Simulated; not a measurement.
**TaN: stress in a strained cell**

TaN is deformed so: zz strain of -1 %. What stress and forces result, by LAPW, PAW and all-electron datasets made for the crystal?

Computed with an electronic-structure code (DFT PBEsol, scalar-relativistic, unless a step's input says otherwise).

### Step 1. The starting structure

Symmetry: P-6m2, No. 187, hexagonal system. Conventional cell: a = 2.938 Å, b = 2.938 Å, c = 2.883 Å, α = 90.00°, β = 90.00°, γ = 120.00°. Ta (site symmetry -6m2) is surrounded by 6 N at 2.23 Å. N (site symmetry -6m2) has 6 Ta at 2.23 Å as nearest neighbours.

As a file:

```xyz
2
Lattice="2.9380 0.0000 0.0000 -1.4690 2.5444 0.0000 0.0000 0.0000 2.8830" Properties=species:S:1:pos:R:3 pbc="T T T"
Ta    0.0000    1.6963    1.4415
N     0.0000    0.0000    0.0000
```

Atoms are numbered in the order of the input: Ta1, N2.

### Step 2. The deformed structure

Space group P-6m2 before, P-6m2 after.

### Step 3. All-electron LAPW

File input.yaml:

```yaml
crystal:
  lattice:
    - [2.9379988584, 0.0, 0.0]
    - [-1.4689994292, 2.5443816477, 0.0]
    - [0.0, 0.0, 2.85417]
  atoms:
    - { symbol: Ta, position: [0.3333333333, 0.6666666667, 0.5] }
    - { symbol: "N", position: [0.0, 0.0, 0.0] }
kpoints:
  mp_grid: { grid: [12, 12, 10] }
  band_path:
    path:
      - [0.0, 0.0, 0.0]
      - [0.5, 0.0, 0.0]
      - [0.3333333333, 0.3333333333, 0.0]
      - [0.0, 0.0, 0.0]
      - [0.0, 0.0, 0.5]
      - [0.5, 0.0, 0.5]
      - [0.3333333333, 0.3333333333, 0.5]
      - [0.0, 0.0, 0.5]
      - [0.5, 0.0, 0.5]
    npoints: 5
scf:
  occupations: { method: fermi_dirac, width: 0.02 }
hamiltonian:
  xc: pbesol
  pseudopotentials: { kind: all_electron, lapw: { basis_error: 0.0005 } }
output:
  forces: true
  stress: true
  eigenvalues: true
```

Run with:

```console
dft run input.yaml --threads 1 --pin off --max-ram 3072MiB --backend cpu --events-out ev --progress --plain --runs-dir out
```

Output, shortened:

```text
LAPW: plane waves up to 10.007 Å⁻¹, error target 5.0e-4 eV per atom; small_component_spin mean_spin; N in spheres of 0.941 Å, 7 of its electrons in bands, Dirac shells []; Ta in spheres of 1.275 Å, 43 of its electrons in bands, Dirac shells []
[...]
Pseudopotentials: kind: all_electron
Pseudopotential: Ta, LAPW, valence charge 43, Koelling and Harmon's equation, gaussian nucleus
Pseudopotential: N, LAPW, valence charge 7, Koelling and Harmon's equation, gaussian nucleus
Functional definition: PBEsol
[...]
Crystal: 2 atoms, lattice volume = 21.336 Å³
Basis set: ecut = 381.5658913568964 eV, 381 PW (Γ), exchange–correlation at level 2
Bands: 30, of which v1, the nominal top of the filled ones, is band 25 counted from 1 (24 counted from 0)
Symmetry: 12 space group operations
Space group: P-6m2 (ITA 187), of the structure as read, at distance tolerance 2.8e-5 Å
k-points: 114 of 1440 (time reversal used)
[...]
SCF iter   1: F=—  HF=-425931.928412 eV  |F-HF|=—  |Δ(HF+E_count)|=         —  Δρ=1.13e-1  dr2=3.06e0  ethr=6.13e-3  ⟨swp⟩=2.0  Hψ=21766  notcnv=0
[...]
the basis was enlarged: its passes take 2.1 MiB over the memory plan, 1 of 1 planned eigensolver slots
[...]
SCF iter   8: F=-425930.645056 eV  HF=-425930.645056 eV  |F-HF|=8.73e-9  |Δ(HF+E_count)|=   9.95e-8  Δρ=6.26e-6  dr2=7.31e-9  ethr=6.83e-10  ⟨swp⟩=2.6  Hψ=10335  notcnv=0
[...]
NSCF: frozen V_eff on 41 k-points
SCF converged after 8 iterations
Free energy (F): -425930.645056 eV
[...]
E sigma→0 (E₀):  -425930.645010 eV
Entropy (-TS):   -0.000091 eV (-0.046 meV/atom)
Fermi energy:    25.660220 eV
[...]
--- Forces (eV/Å), atoms counted from 1 ---
  atom   1  Ta    -0.00000000     0.00000000     0.00000000
  atom   2  N      0.00000000     0.00000000     0.00000000
[...]
--- Stress (GPa, compression-positive) ---
       -3.218939       0.000000       0.000000
        0.000000      -3.218939       0.000000
        0.000000       0.000000       3.439160
  P = ⅓ Tr σ = -0.9996 GPa (-9.996 kbar)
--- Band table (eV; the first three rows and the last of 114) ---
[...]
```

It took 37 s on 1 thread of Intel Xeon Platinum 8488C (Sapphire Rapids), shared host; peak memory 0.51 GiB.

Read from it: pressure -1.00 GPa; no gap.

### Step 4. Frozen-core PAW

File input.yaml:

```yaml
crystal:
  lattice:
    - [2.9379988584, 0.0, 0.0]
    - [-1.4689994292, 2.5443816477, 0.0]
    - [0.0, 0.0, 2.85417]
  atoms:
    - { symbol: Ta, position: [0.3333333333, 0.6666666667, 0.5] }
    - { symbol: "N", position: [0.0, 0.0, 0.0] }
kpoints:
  mp_grid: { grid: [12, 12, 10] }
scf:
  occupations: { method: fermi_dirac, width: 0.02 }
hamiltonian:
  xc: pbesol
  pseudopotentials: { kind: paw }
output:
  forces: true
  stress: true
  eigenvalues: true
  efg: { contact_densities: true }
```

Run with:

```console
dft run input.yaml --threads 1 --pin off --max-ram 3072MiB --backend cpu --events-out ev --progress --plain --runs-dir out
```

Output, shortened:

```text
Ta: output.efg is read without spin–orbit coupling, which moves field gradients at and beside such atoms by some per cent and up to a factor of two; PAW files take it under magnetization.noncollinear and magnetization.spin_orbit
[...]
Pseudopotentials: kind: paw
Pseudopotential: Ta, paw, valence charge 13, recommended cutoff 420 eV (normal)
Pseudopotential: N, paw, valence charge 5, recommended cutoff 420 eV (normal)
[... 1 set-up line as earlier in the session ...]
[...]
Crystal: 2 atoms, lattice volume = 21.336 Å³
Basis set: ecut = 420 eV, 405 PW (Γ), exchange–correlation on 40×40×40 points (8 copies of the dense FFT grid, shifted against one another)
Bands: 13, of which v1, the nominal top of the filled ones, is band 9 counted from 1 (8 counted from 0)
[... 2 set-up lines as earlier in the session ...]
[...]
--- Forces (eV/Å), atoms counted from 1 ---
  atom   1  Ta     0.00000000     0.00000000     0.00000000
  atom   2  N      0.00000000     0.00000000     0.00000000
[...]
--- Stress (GPa, compression-positive) ---
       -3.279380       0.000000       0.000000
       -0.000000      -3.279380       0.000000
        0.000000       0.000000       3.410179
  P = ⅓ Tr σ = -1.0495 GPa (-10.495 kbar)
--- PAW observables at the nuclei: V_zz in 10²¹ V/m², potentials from the cell's mean, atoms counted from 1 ---
  atom   1  Ta V_zz =    +4.283108   η = 0.0000   by run symmetry: allowed
            electrostatic potential = -14501.499641 V   contact ρ = 8144141.229502 e/Å³
  atom   2  N  V_zz =    -0.109945   η = 0.0000   by run symmetry: allowed
            electrostatic potential = -529.224945 V   contact ρ = 1403.912645 e/Å³
--- Band table (eV; the first three rows and the last of 114) ---
  k-point 0: bands = ["-48.0465", "-14.3714", "-14.1438", "-14.1438", "2.5016", "15.6099", "15.6099", "16.0627", "17.4342", "22.4959", "23.9950", "23.9950", "24.3733"]
[...]
```

It took 3.5 s on 1 thread of Intel Xeon Platinum 8488C (Sapphire Rapids), shared host; peak memory 0.41 GiB.

Read from it: pressure -1.05 GPa; no gap; Vzz Ta1 4.28 (η = 0.00), N2 -0.11 (η = 0.00) (10²¹ V/m²).

### Step 5. All-electron PAW on datasets made for the crystal

Edit input.yaml of step 4 so:

```diff
@@ -14,3 +14,3 @@
   xc: pbesol
-  pseudopotentials: { kind: paw }
+  pseudopotentials: { kind: all_electron, datasets: crystal }
 output:
```

Run with:

```console
dft run input.yaml --threads 1 --pin off --max-ram 3072MiB --backend cpu --events-out ev --progress --plain --runs-dir out
```

Output, shortened:

```text
[...]
band count auto-derived: 22 (N_el = 32.0; filled up to band 16; 20 by the electrons, moments and atoms)
Ta: output.efg is read without spin–orbit coupling, which moves field gradients at and beside such atoms by some per cent and up to a factor of two; PAW files take it under magnetization.noncollinear and magnetization.spin_orbit
[...]
[... 1 set-up line as earlier in the session ...]
Pseudopotential: Ta, paw, valence charge 27, recommended cutoff 480 eV (normal), Koelling and Harmon's equation, gaussian nucleus
Pseudopotential: N, paw, valence charge 5, recommended cutoff 480 eV (normal), Koelling and Harmon's equation, gaussian nucleus
[... 1 set-up line as earlier in the session ...]
[...]
Crystal: 2 atoms, lattice volume = 21.336 Å³
Basis set: ecut = 480 eV, 515 PW (Γ), exchange–correlation on 48×48×48 points (8 copies of the dense FFT grid, shifted against one another)
[...]
  atom   1  Ta    -0.00000000     0.00000000     0.00000000
  atom   2  N      0.00000000     0.00000000     0.00000000
[...]
--- Stress (GPa, compression-positive) ---
       -3.219789       0.000000       0.000000
        0.000000      -3.219789       0.000000
        0.000000       0.000000       3.437804
  P = ⅓ Tr σ = -1.0006 GPa (-10.006 kbar)
--- PAW observables at the nuclei: V_zz in 10²¹ V/m², potentials from the cell's mean, atoms counted from 1 ---
  atom   1  Ta V_zz =    +4.939175   η = 0.0000   by run symmetry: allowed
            electrostatic potential = -14498.514004 V   contact ρ = 8140161.310035 e/Å³
  atom   2  N  V_zz =    -0.114299   η = 0.0000   by run symmetry: allowed
            electrostatic potential = -528.458621 V   contact ρ = 1404.170058 e/Å³
--- Band table (eV; the first three rows and the last of 114) ---
  k-point 0: bands = ["-42.8038", "-9.1240", "-8.9029", "-8.9029", "5.4490", "5.4717", "5.4717", "5.4769", "5.4769", "5.4955", "5.5624", "7.7957", "20.8761", "20.8761", "21.3276", "22.7055", "27.7615", "29.2537", "29.2537", "29.6348"]
[...]
```

Run time: 24 s. Hardware: 1 thread of Intel Xeon Platinum 8488C (Sapphire Rapids), shared host; peak memory 0.78 GiB.

Result: pressure -1.00 GPa; no gap; Vzz Ta1 4.94 (η = 0.00), N2 -0.11 (η = 0.00) (10²¹ V/m²).

### Step 6. Stress and forces compared

Stress (GPa, compression positive):

| method | xx | yy | zz | yz | xz | xy |
| --- | --- | --- | --- | --- | --- | --- |
| LAPW | -3.22 | -3.22 | 3.44 | 0.00 | 0.00 | 0.00 |
| PAW | -3.28 | -3.28 | 3.41 | 0.00 | 0.00 | 0.00 |
| crystal datasets | -3.22 | -3.22 | 3.44 | 0.00 | 0.00 | 0.00 |

```
          method  pressure (GPa)  Vzz Ta1 (10²¹ V/m²)  Vzz N2 (10²¹ V/m²)  SCF cycles, all passes
            LAPW           -1.00                    –                   –                       8
             PAW           -1.05                 4.28               -0.11                       6
crystal datasets           -1.00                 4.94               -0.11                       9
```

### Step 7. Summary of results

| quantity | value |
| --- | --- |
| pressure | LAPW -1.00, PAW -1.05, crystal datasets -1.00 GPa |
| largest shear or deviatoric stress (LAPW) | 4.44 GPa |

**Reading.** The largest part of the stress beyond the pressure is 4.44 GPa in size, in the zz component; the atoms are carried along and not relaxed. No run of the undeformed cell stands beside it, so the pressure holds what the given cell had before the change. PAW: stress within 0.06 GPa of LAPW. Crystal datasets: stress within 0.01 GPa of LAPW. Spin-orbit coupling is left out, though the cell holds Ta; in elements this heavy it can shift bands and gaps by tenths of an eV.
